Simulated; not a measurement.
Nb2Ru under changes of volume

One of the cells (16.906 Å³/atom); the others are scaled copies at fixed shape and fractional positions:

```
Ru Nb
1.0
     0.00000    2.32965    6.62219
     1.64377    0.00000    6.62219
     1.64377    2.32965    0.00000
Ru Nb
1 2
Direct
  0.00000 0.00000 0.00000
  0.66041 0.66041 0.33959
  0.33959 0.33959 0.66041
```

The cell comes from a database or a generator and needn't be the stable form of this composition.

* Program: an electronic-structure code
* Functional: PBEsol
* Potentials or basis: built-in PAW
* Cutoff: 420 eV (not typed: the program's choice for these potentials)
* k mesh: 10 × 10 × 10
* Occupations: fermi-dirac, width 0.05 eV
* Spin: no spin polarisation

```csv
volume (Å³/atom),energy over the lowest point (meV/atom),pressure (GPa),largest force (eV/Å)
15.892,2.06,3.5,0.089
16.230,0.00,-1.4,0.019
16.568,?,?,?
16.906,24.17,-9.7,0.097
17.244,48.48,-13.2,0.146
17.582,79.82,-16.3,0.189
17.920,117.47,-19.2,0.227
```

Q: What does the run at 16.568 Å³/atom give?

A: Energy over the lowest point 7.71 meV/atom; pressure -5.7 GPa; largest force 0.043 eV/Å.

Worked out: A Birch-Murnaghan fit of order 3 (a polynomial in V^(-2/3)) to the other rows has its minimum at 16.13 Å³/atom with B0 = V·E''(V) = 228 GPa and B' = 4.2 at fixed shape and positions, which overstates the stiffness. It gives 7.71 meV/atom at 16.568 Å³/atom, against the run's 7.71, and -dE/dV = -5.8 GPa, against -5.7.

Energies are extrapolated to zero smearing.

Caveats: the PAW data sets come from PBE, with cores solved anew for the run's functional, which leaves a small shift of forces and pressure.

Timing: 7 timed runs behind this (PBEsol single point; inputs of 3 atoms) took 10 to 15 s of wall time each (median 12 s), on one thread of Intel Xeon at 2.3 GHz. Launch command: `dft run input.yaml --threads 1 --pin off --max-ram 3584MiB --backend cpu --events-out ev --progress --plain --runs-dir out`. The hosts were shared, so the times are rough. The program was a development build.
